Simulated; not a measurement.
**TiSi2: scans of the energy surface**

The task, for TiSi2: map the energy as atom 3 (Si) is pushed off its site and strain the cell along the Voigt pattern (0, 0, 0, 0, 1, 0).

Program: an electronic-structure code. Level of theory: DFT PBE, scalar-relativistic, plane waves, PAW. These are calculated values, not measurements.

4 further runs of the same task are left out: 4 set aside as unsound or not needed.

## (1) Starting point

The structure is orthorhombic, space group Fddd (No. 70). The conventional cell has a = 4.808 Å, b = 8.270 Å, c = 8.559 Å, α = 90.00°, β = 90.00°, γ = 90.00°. Around Ti (site symmetry 222) lie 10 Si at 2.56 to 2.79 Å. Around Si (site symmetry 2) lie 5 Si at 2.53 to 2.80 Å and 5 Ti at 2.56 to 2.79 Å.

Coordinates:

```cif
data_structure
_symmetry_space_group_name_H-M 'P 1'
_symmetry_Int_Tables_number 1
_cell_length_a 5.9510
_cell_length_b 4.9085
_cell_length_c 4.7831
_cell_angle_alpha 75.752
_cell_angle_beta 53.077
_cell_angle_gamma 51.171
_cell_volume 85.08
loop_
_atom_site_label
_atom_site_type_symbol
_atom_site_fract_x
_atom_site_fract_y
_atom_site_fract_z
_atom_site_occupancy
Ti1 Ti 0.75000 0.75000 0.75000 1
Ti2 Ti 0.50000 0.50000 0.50000 1
Si1 Si 0.08682 0.41318 0.08682 1
Si2 Si 0.41318 0.08682 0.41318 1
Si3 Si 0.16318 0.83682 0.16318 1
Si4 Si 0.83682 0.16318 0.83682 1
```

It is the result of an earlier relaxation at this level (volume 14.18 Å³/atom; gap on the mesh: none (metal)).

## (2) Zero of energy

The reference gives a free energy of -7545.9370 eV, pressure 0.00 GPa, largest force 0.006 eV/Å and gap on the mesh none (metal). It was computed beforehand with the settings of the runs below.

## (3) Next: moving one atom along a line

Atom 3 (Si) is moved by x along the Cartesian unit vector (-0.474, 0.249, -0.844); the cell and all other atoms stay fixed. Forces below are components along that vector, summed over the moved atoms. In a periodic cell its images move with it.

## (4) x = -0.100 Å

input.yaml reads:

```yaml
crystal:
  lattice:
    - [0.0, 4.1351811254, 4.2795976059]
    - [2.4038689114, 0.0, 4.2795976059]
    - [2.4038689114, 4.1351811254, 0.0]
  atoms:
    - { symbol: Ti, position: [0.75, 0.75, 0.75] }
    - { symbol: Ti, position: [0.5, 0.5, 0.5] }
    - { symbol: Si, position: [0.0838116185, 0.4359185565, 0.0838116185] }
    - { symbol: Si, position: [0.4131755411, 0.0868244589, 0.4131755411] }
    - { symbol: Si, position: [0.1631755411, 0.8368244589, 0.1631755411] }
    - { symbol: Si, position: [0.8368244589, 0.1631755411, 0.8368244589] }
basis:
  ecutwfc: 420
kpoints:
  mp_grid: { grid: [14, 14, 14] }
hamiltonian:
  xc: pbe
scf:
  occupations: { method: gaussian, width: 0.15 }
output:
  forces: true
  stress: true
  eigenvalues: true
  write_density: true
  write_potential: true
  elf: true
  volumetric_format: npy
```

Run with:

```
$ dft run input.yaml --threads 1 --pin off --max-ram 2560MiB --backend cpu --events-out ev --progress --plain --runs-dir out
```

What it wrote (excerpt; [...] marks lines left out):

```text
Warning: RAYON_NUM_THREADS=1 ignored (pool sized by the plan → 1); use --threads N
[...]
Pseudopotentials: kind: paw
Pseudopotential: Ti, paw, valence charge 12, recommended cutoff 420 eV (normal), Ti.paw
Pseudopotential: Si, paw, valence charge 4, recommended cutoff 420 eV (normal), Si.paw
Functional definition: PBE
[...]
Crystal: 6 atoms, lattice volume = 85.082 Å³
Basis set: ecut = 420 eV, 1627 PW (Γ), exchange–correlation on 80×72×64 points (8 copies of the dense FFT grid, shifted against one another)
Bands: 26, of which v1, the nominal top of the filled ones, is band 20 counted from 1 (19 counted from 0)
Symmetry: 1 space group operations
Space group: P1 (ITA 1), of the structure as read, at distance tolerance 4.4e-5 Å
k-points: 1376 of 2744 (time reversal used)
[...]
SCF iter   1: F=—  HF=-7545.898443 eV  |F-HF|=—  |Δ(HF+E_count)|=         —  Δρ=4.10e-3  dr2=2.01e-2  ethr=1.77e-3  ⟨swp⟩=6.0  Hψ=175754  notcnv=0
[...]
SCF iter   6: F=-7545.895957 eV  HF=-7545.895957 eV  |F-HF|=5.16e-9  |Δ(HF+E_count)|=   3.20e-8  Δρ=2.94e-6  dr2=7.71e-9  ethr=2.50e-10  ⟨swp⟩=11.5  Hψ=225383  notcnv=0
[...]
SCF converged after 6 iterations
Free energy (F): -7545.895957 eV
[...]
E sigma→0 (E₀):  -7545.883336 eV
Entropy (-TS):   -0.025240 eV (-4.207 meV/atom)
Fermi energy:    12.438322 eV
[...]
--- Forces (eV/Å), atoms counted from 1 ---
  atom   1  Ti     0.10874769    -0.06347720     0.06058303
  atom   2  Ti    -0.18397615    -0.03980785     0.34906544
  atom   3  Si    -0.21004912     0.13432964    -0.81242302
  atom   4  Si     0.08412832    -0.05183096    -0.05178570
  atom   5  Si     0.19503181     0.04527651     0.38676916
  atom   6  Si     0.00611949    -0.02449111     0.06778822
[...]
--- Stress (GPa, compression-positive) ---
        0.187546       0.305830       0.016854
        0.305830      -0.161024      -0.190670
        0.016854      -0.190670       0.661431
  P = ⅓ Tr σ = 0.2293 GPa (2.293 kbar)
--- Band table (eV; the first three rows and the last of 1376) ---
  k-point 0: bands = ["-43.8441", "-43.8172", "-20.2231", "-20.2164", "-20.1400", "-20.1250", "-20.1090", "-20.1021", "-0.0776", "5.7323", "6.6040", "7.1725", "7.5105", "8.6387", "8.7077", "9.9147", "10.1677", "10.4385", "10.6645", "11.0507", "11.5332", "14.4622", "15.4991", "15.6629", [...]
[...]
```

It took 1.8 min on 1 thread of AMD EPYC 9R45 (Zen 5), shared host; peak memory 2.4 GiB.

Density in a lattice plane of the grid's cell (edges 5.95 and 4.78 Å, at 0.087 of the third edge), which holds Si.

Values in e/Å³, 10 rows by 12 columns:
```
0.31 0.19 0.16 0.20 0.24 0.24 0.21 0.22 0.33 0.41 0.23 0.30
0.37 0.28 0.17 0.16 0.19 0.21 0.21 0.21 0.26 0.40 0.28 0.17
0.37 0.40 0.30 0.25 0.25 0.23 0.20 0.19 0.20 0.29 0.41 0.31
0.32 0.35 0.39 0.39 0.33 0.36 0.27 0.19 0.18 0.21 0.28 0.33
0.22 0.21 0.29 0.41 0.21 0.23 0.41 0.26 0.19 0.20 0.24 0.25
0.23 0.16 0.17 0.31 0.28 0.07 0.28 0.36 0.22 0.21 0.27 0.29
0.33 0.24 0.16 0.20 0.33 0.29 0.27 0.39 0.26 0.20 0.26 0.35
0.38 0.36 0.27 0.21 0.23 0.33 0.40 0.42 0.32 0.23 0.23 0.31
0.30 0.35 0.35 0.28 0.23 0.23 0.28 0.35 0.38 0.33 0.27 0.26
0.24 0.23 0.27 0.29 0.27 0.22 0.21 0.26 0.38 0.42 0.37 0.32
```
Columns run along the first of these edges and rows up along the second, over one cell in 12 and 10 even steps from the bottom left corner. Atoms in the plane (fractional): Si at (0.41, 0.41).

ELF in the same plane.

Values, 10 rows by 12 columns:
```
0.55 0.27 0.20 0.33 0.47 0.38 0.21 0.29 0.66 0.62 0.29 0.38
0.54 0.52 0.22 0.19 0.32 0.37 0.23 0.19 0.45 0.73 0.40 0.29
0.51 0.74 0.59 0.42 0.46 0.50 0.36 0.22 0.28 0.63 0.74 0.40
0.49 0.66 0.76 0.64 0.43 0.68 0.66 0.39 0.29 0.44 0.64 0.62
0.33 0.30 0.58 0.67 0.29 0.33 0.76 0.63 0.37 0.44 0.55 0.50
0.39 0.16 0.21 0.54 0.34 0.46 0.37 0.70 0.45 0.42 0.63 0.63
0.65 0.41 0.20 0.32 0.59 0.38 0.34 0.63 0.54 0.37 0.58 0.73
0.74 0.71 0.55 0.37 0.46 0.66 0.68 0.74 0.65 0.44 0.45 0.67
0.61 0.69 0.72 0.62 0.47 0.45 0.59 0.71 0.75 0.65 0.54 0.53
0.44 0.41 0.54 0.62 0.57 0.38 0.30 0.52 0.74 0.68 0.56 0.60
```
Columns run along the first of these edges and rows up along the second, over one cell in 12 and 10 even steps from the bottom left corner. Atoms in the plane (fractional): Si at (0.41, 0.41).

Both are smooth fields of the valence electrons: close to the nuclei they are not physical.

Outside the cores ELF peaks at 0.80 on the Si–Si line, 1.0 Å from Si; 0.79 beside Si, off the lines to its neighbours, 1.0 Å from Si; 0.78 on the Si–Ti line, 1.0 Å from Si.

## (5) At x = 0.075 Å

input.yaml, as its differences from that of step 4:

```diff
@@ -8,3 +8,3 @@
     - { symbol: Ti, position: [0.5, 0.5, 0.5] }
-    - { symbol: Si, position: [0.0838116185, 0.4359185565, 0.0838116185] }
+    - { symbol: Si, position: [0.0890840892, 0.3961182796, 0.0890840892] }
     - { symbol: Si, position: [0.4131755411, 0.0868244589, 0.4131755411] }
```

Run with:

```
$ dft run input.yaml --threads 1 --pin off --max-ram 2560MiB --backend cpu --events-out ev --progress --plain --runs-dir out
```

What it wrote (excerpt; [...] marks lines left out):

```text
Warning: RAYON_NUM_THREADS=1 ignored (pool sized by the plan → 1); use --threads N
[...]
[... 4 set-up lines as earlier in the session ...]
[...]
Crystal: 6 atoms, lattice volume = 85.082 Å³
Basis set: ecut = 420 eV, 1627 PW (Γ), exchange–correlation on 80×72×64 points (8 copies of the dense FFT grid, shifted against one another)
Bands: 26, of which v1, the nominal top of the filled ones, is band 20 counted from 1 (19 counted from 0)
[... 2 set-up lines as earlier in the session ...]
k-points: 1376 of 2744 (time reversal used)
[...]
SCF iter   1: F=—  HF=-7545.915977 eV  |F-HF|=—  |Δ(HF+E_count)|=         —  Δρ=4.07e-3  dr2=1.99e-2  ethr=1.77e-3  ⟨swp⟩=6.0  Hψ=175662  notcnv=0
[...]
SCF iter   6: F=-7545.913561 eV  HF=-7545.913561 eV  |F-HF|=4.80e-9  |Δ(HF+E_count)|=   3.17e-8  Δρ=2.81e-6  dr2=7.21e-9  ethr=2.50e-10  ⟨swp⟩=11.5  Hψ=223558  notcnv=0
[...]
SCF converged after 6 iterations
Free energy (F): -7545.913561 eV
[...]
E sigma→0 (E₀):  -7545.900817 eV
Entropy (-TS):   -0.025487 eV (-4.248 meV/atom)
Fermi energy:    12.434395 eV
[...]
--- Forces (eV/Å), atoms counted from 1 ---
  atom   1  Ti    -0.09353007     0.05149166    -0.04527429
  atom   2  Ti     0.12508184     0.02250960    -0.24874094
  atom   3  Si     0.18291644    -0.12295366     0.60949313
  atom   4  Si    -0.05514438     0.02453629     0.04044675
  atom   5  Si    -0.15550651    -0.00125104    -0.30419488
  atom   6  Si    -0.00381892     0.02566793    -0.05172732
[...]
--- Stress (GPa, compression-positive) ---
        0.027468      -0.250568       0.196478
       -0.250569      -0.168640       0.156061
        0.196478       0.156061       0.609518
  P = ⅓ Tr σ = 0.1561 GPa (1.561 kbar)
--- Band table (eV; the first three rows and the last of 1376) ---
[... band rows left out ...]
[...]
```

Wall time 1.9 min (1 thread of AMD EPYC 9R45 (Zen 5), shared host); peak memory 2.4 GiB.

Density in a lattice plane of the grid's cell (edges 5.95 and 4.78 Å, at 0.087 of the third edge), which holds Si.

Ten even steps from '0' (0.09 e/Å³) to '9' (0.44 e/Å³):
```
533334566554334579975676
743222344554433468963247
875322233444333357984225
797533333333333335798534
798765555544332233578866
788888777765432222346777
556689975678643222334555
333458973247974322334444
322235773002786433344554
432123576200477533345665
754322357643478643335677
887543345788789754334578
899875444567899865433467
789998654445678887554455
567888875444456788876554
444567776543334689988765
```
Columns run along the first of these edges and rows up along the second, over one cell in 24 and 16 even steps from the bottom left corner. Atoms in the plane (fractional): Si at (0.41, 0.41).

ELF in the same plane.

Values, 10 rows by 12 columns:
```
0.54 0.26 0.21 0.40 0.56 0.45 0.23 0.29 0.66 0.63 0.30 0.38
0.54 0.51 0.21 0.21 0.36 0.42 0.25 0.20 0.45 0.73 0.40 0.29
0.51 0.74 0.58 0.41 0.47 0.51 0.36 0.22 0.28 0.63 0.73 0.40
0.49 0.66 0.75 0.63 0.43 0.68 0.65 0.39 0.30 0.44 0.63 0.62
0.32 0.30 0.57 0.66 0.28 0.33 0.75 0.63 0.38 0.44 0.54 0.48
0.38 0.17 0.21 0.53 0.33 0.46 0.38 0.70 0.46 0.43 0.62 0.61
0.65 0.44 0.23 0.33 0.59 0.38 0.35 0.64 0.55 0.37 0.57 0.71
0.73 0.74 0.62 0.43 0.48 0.66 0.68 0.74 0.66 0.44 0.44 0.65
0.59 0.72 0.78 0.70 0.54 0.46 0.58 0.71 0.75 0.65 0.53 0.51
0.42 0.41 0.60 0.71 0.66 0.43 0.30 0.51 0.75 0.68 0.56 0.59
```
Columns run along the first of these edges and rows up along the second, over one cell in 12 and 10 even steps from the bottom left corner. Atoms in the plane (fractional): Si at (0.41, 0.41).

Both are smooth fields of the valence electrons: close to the nuclei they are not physical.

Outside the cores ELF peaks at 0.79 on the Si–Si line, 1.1 Å from Si; 0.78 on the Si–Ti line, 1.0 Å from Si.

## (6) Point x = -0.050 Å

input.yaml, as its differences from that of step 5:

```diff
@@ -8,3 +8,3 @@
     - { symbol: Ti, position: [0.5, 0.5, 0.5] }
-    - { symbol: Si, position: [0.0890840892, 0.3961182796, 0.0890840892] }
+    - { symbol: Si, position: [0.0853180387, 0.4245470488, 0.0853180387] }
     - { symbol: Si, position: [0.4131755411, 0.0868244589, 0.4131755411] }
@@ -24,5 +24 @@
   eigenvalues: true
-  write_density: true
-  write_potential: true
-  elf: true
-  volumetric_format: npy
```

Run with:

```
$ dft run input.yaml --threads 1 --pin off --max-ram 2560MiB --backend cpu --events-out ev --progress --plain --runs-dir out
```

What it wrote (excerpt; [...] marks lines left out):

```text
Warning: RAYON_NUM_THREADS=1 ignored (pool sized by the plan → 1); use --threads N
[...]
[... 4 set-up lines as earlier in the session ...]
[...]
Crystal: 6 atoms, lattice volume = 85.082 Å³
Basis set: ecut = 420 eV, 1627 PW (Γ), exchange–correlation on 80×72×64 points (8 copies of the dense FFT grid, shifted against one another)
Bands: 26, of which v1, the nominal top of the filled ones, is band 20 counted from 1 (19 counted from 0)
[... 2 set-up lines as earlier in the session ...]
k-points: 1376 of 2744 (time reversal used)
[...]
SCF iter   1: F=—  HF=-7545.929104 eV  |F-HF|=—  |Δ(HF+E_count)|=         —  Δρ=4.09e-3  dr2=2.00e-2  ethr=1.77e-3  ⟨swp⟩=6.0  Hψ=175636  notcnv=0
[...]
SCF iter   6: F=-7545.926653 eV  HF=-7545.926653 eV  |F-HF|=5.00e-9  |Δ(HF+E_count)|=   3.46e-8  Δρ=2.83e-6  dr2=7.46e-9  ethr=2.50e-10  ⟨swp⟩=8.4  Hψ=150180  notcnv=0
[...]
SCF converged after 6 iterations
Free energy (F): -7545.926653 eV
[...]
E sigma→0 (E₀):  -7545.913913 eV
Entropy (-TS):   -0.025479 eV (-4.246 meV/atom)
Fermi energy:    12.438066 eV
[...]
--- Forces (eV/Å), atoms counted from 1 ---
  atom   1  Ti     0.05688593    -0.03260472     0.03031481
  atom   2  Ti    -0.08941647    -0.01852112     0.17242861
  atom   3  Si    -0.10775543     0.07677802    -0.40209893
  atom   4  Si     0.04050621    -0.02831546    -0.02617269
  atom   5  Si     0.09672975     0.01117541     0.19144122
  atom   6  Si     0.00305109    -0.00851266     0.03408546
[...]
--- Stress (GPa, compression-positive) ---
       -0.002246       0.153696      -0.028258
        0.153696      -0.199391      -0.105564
       -0.028258      -0.105564       0.349726
  P = ⅓ Tr σ = 0.0494 GPa (0.494 kbar)
--- Band table (eV; the first three rows and the last of 1376) ---
[... band rows left out ...]
[...]
```

It took 83 s on 1 thread of AMD EPYC 9R45 (Zen 5), shared host; peak memory 2.4 GiB.

## (7) All points together

All points in order; energies are free energies above the reference cell:

```
 x (Å)  ΔE (meV/cell)  force on the moved atoms (eV/Å)  pressure (GPa)
-0.100           41.0                            0.819             0.2
-0.050           10.3                            0.410             0.0
 0.000            0.0                            0.002             0.0
 0.075           23.4                           -0.632             0.2
```

## (8) Setting up energy and stress against strain

The cell is strained by ε times the Voigt pattern (0, 0, 0, 0, 1, 0) (xx, yy, zz, yz, xz, xy; engineering shear), with fractional coordinates fixed (clamped ions). The stress on the pattern is the sum of the stress components weighted by it, tension positive.

## (9) ε = -0.0200

input.yaml, as its differences from that of step 6:

```diff
@@ -2,5 +2,5 @@
   lattice:
-    - [0.0, 4.1351811254, 4.2795976059]
-    - [2.4038689114, 0.0, 4.2795976059]
-    - [2.4038689114, 4.1351811254, 0.0]
+    - [-0.0427959761, 4.1351811254, 4.2795976059]
+    - [2.3610729353, 0.0, 4.2555589168]
+    - [2.4038689114, 4.1351811254, -0.0240386891]
   atoms:
@@ -8,3 +8,3 @@
     - { symbol: Ti, position: [0.5, 0.5, 0.5] }
-    - { symbol: Si, position: [0.0853180387, 0.4245470488, 0.0853180387] }
+    - { symbol: Si, position: [0.0868244589, 0.4131755411, 0.0868244589] }
     - { symbol: Si, position: [0.4131755411, 0.0868244589, 0.4131755411] }
```

Run with:

```
$ dft run input.yaml --threads 1 --pin off --max-ram 2560MiB --backend cpu --events-out ev --progress --plain --runs-dir out
```

What it wrote (excerpt; [...] marks lines left out):

```text
Warning: RAYON_NUM_THREADS=1 ignored (pool sized by the plan → 1); use --threads N
[...]
[... 4 set-up lines as earlier in the session ...]
[...]
Crystal: 6 atoms, lattice volume = 85.074 Å³
Basis set: ecut = 420 eV, 1631 PW (Γ), exchange–correlation on 80×72×64 points (8 copies of the dense FFT grid, shifted against one another)
Bands: 26, of which v1, the nominal top of the filled ones, is band 20 counted from 1 (19 counted from 0)
Symmetry: 4 space group operations
Space group: C2/c (ITA 15), of the structure as read, at distance tolerance 4.4e-5 Å
k-points: 744 of 2744
[...]
SCF iter   1: F=—  HF=-7545.923540 eV  |F-HF|=—  |Δ(HF+E_count)|=         —  Δρ=4.08e-3  dr2=2.00e-2  ethr=1.77e-3  ⟨swp⟩=6.0  Hψ=94793  notcnv=0
[...]
SCF iter   6: F=-7545.921089 eV  HF=-7545.921089 eV  |F-HF|=4.97e-9  |Δ(HF+E_count)|=   3.41e-8  Δρ=2.80e-6  dr2=7.38e-9  ethr=2.50e-10  ⟨swp⟩=8.4  Hψ=80993  notcnv=0
[...]
SCF converged after 6 iterations
Free energy (F): -7545.921089 eV
[...]
E sigma→0 (E₀):  -7545.908192 eV
Entropy (-TS):   -0.025793 eV (-4.299 meV/atom)
Fermi energy:    12.439351 eV
[...]
--- Forces (eV/Å), atoms counted from 1 ---
  atom   1  Ti    -0.00000000    -0.13626271    -0.00000000
  atom   2  Ti     0.00000000     0.13626271     0.00000000
  atom   3  Si     0.00000000    -0.05269044     0.00000000
  atom   4  Si    -0.00000000    -0.06244578    -0.00000000
  atom   5  Si    -0.00000000     0.05269044    -0.00000000
  atom   6  Si     0.00000000     0.06244578     0.00000000
[...]
--- Stress (GPa, compression-positive) ---
       -0.018417       0.000000       2.982432
        0.000000      -0.185489       0.000000
        2.982432       0.000000       0.420311
  P = ⅓ Tr σ = 0.0721 GPa (0.721 kbar)
--- Band table (eV; the first three rows and the last of 744) ---
[... band rows left out ...]
[...]
```

It took 28 s on 1 thread of AMD EPYC 9R45 (Zen 5), shared host; peak memory 1.3 GiB.

## (10) Changed: mp_grid.grid [11, 11, 11], hubbard.sites [{species: Ti, l: d, u_eff: 1.0}], hubbard.double_counting fll, accuracy high

input.yaml, as its differences from that of step 9:

```diff
@@ -15,5 +15,6 @@
 kpoints:
-  mp_grid: { grid: [14, 14, 14] }
+  mp_grid: { grid: [11, 11, 11] }
 hamiltonian:
   xc: pbe
+  hubbard: { sites: [{ species: Ti, l: d, u_eff: 1.0 }], double_counting: fll }
 scf:
@@ -22,3 +23,4 @@
   forces: true
+  eigenvalues: true
   stress: true
-  eigenvalues: true
+accuracy: high
```

Run with:

```
$ dft run input.yaml --threads 1 --pin off --max-ram 2560MiB --backend cpu --events-out ev --progress --plain --runs-dir out
```

What it wrote (excerpt; [...] marks lines left out):

```text
Warning: RAYON_NUM_THREADS=1 ignored (pool sized by the plan → 1); use --threads N
Ti: projections on atomic orbitals take those of the free atom [Ne] 3s2 3p6 3d2 4s2, of charge +0.00 (hamiltonian.pseudopotentials.projection_atoms); the dataset's partial waves leave at most 4.1e-7 of an orbital's norm unspanned inside its sphere
Si: projections on atomic orbitals take those of the free atom [Ne] 3s2 3p2, of charge +0.00 (hamiltonian.pseudopotentials.projection_atoms); the dataset's partial waves leave at most 6.1e-8 of an orbital's norm unspanned inside its sphere
[...]
[... 4 set-up lines as earlier in the session ...]
[...]
Crystal: 6 atoms, lattice volume = 85.074 Å³
[...]
SCF iter  10: F=-7543.755840 eV  HF=-7543.755840 eV  |F-HF|=5.46e-12  |Δ(HF+E_count)|=  8.37e-11  Δρ=8.70e-8  dr2=7.17e-12  ethr=1.00e-12  ⟨swp⟩=4.0  Hψ=30173  notcnv=0
[...]
SCF converged after 10 iterations
Free energy (F): -7543.755840 eV
[...]
E sigma→0 (E₀):  -7543.742426 eV
Entropy (-TS):   -0.026828 eV (-4.471 meV/atom)
Fermi energy:    12.511500 eV
[...]
--- Forces (eV/Å), atoms counted from 1 ---
  atom   1  Ti    -0.00000000    -0.13405167    -0.00000000
  atom   2  Ti     0.00000000     0.13405167     0.00000000
  atom   3  Si     0.00000000    -0.02304937     0.00000000
  atom   4  Si    -0.00000000    -0.08991132    -0.00000000
  atom   5  Si    -0.00000000     0.02304937    -0.00000000
  atom   6  Si     0.00000000     0.08991132     0.00000000
[...]
--- Stress (GPa, compression-positive) ---
        0.755022       0.000000       2.799754
        0.000000       0.720339       0.000000
        2.799754       0.000000       0.983918
  P = ⅓ Tr σ = 0.8198 GPa (8.198 kbar)
--- Band table (eV; the first three rows and the last of 366) ---
[... band rows left out ...]
[...]
Occupation matrices written to <dir>
```

It took 27 s on 1 thread of AMD EPYC 9R45 (Zen 5), shared host; peak memory 1.6 GiB.

```
    run     ending                                          energy change  pressure (GPa)  gap (eV)  force (eV/Å)  cycles  time
 step 9  converged                                                      0             0.1      0.00          0.14       6  28 s
variant  converged  +360.9 meV/atom (U changed: no physical gain or loss)             0.8      0.00          0.13      10  27 s
```

Changing the k-point mesh, Hubbard U and accuracy level moves the energy by +360.9 meV/atom, and the pressure goes from 0.1 to 0.8 GPa. The U term adds an energy of its own, so the shift says nothing about which run is better.

[end of part 1 of 2]
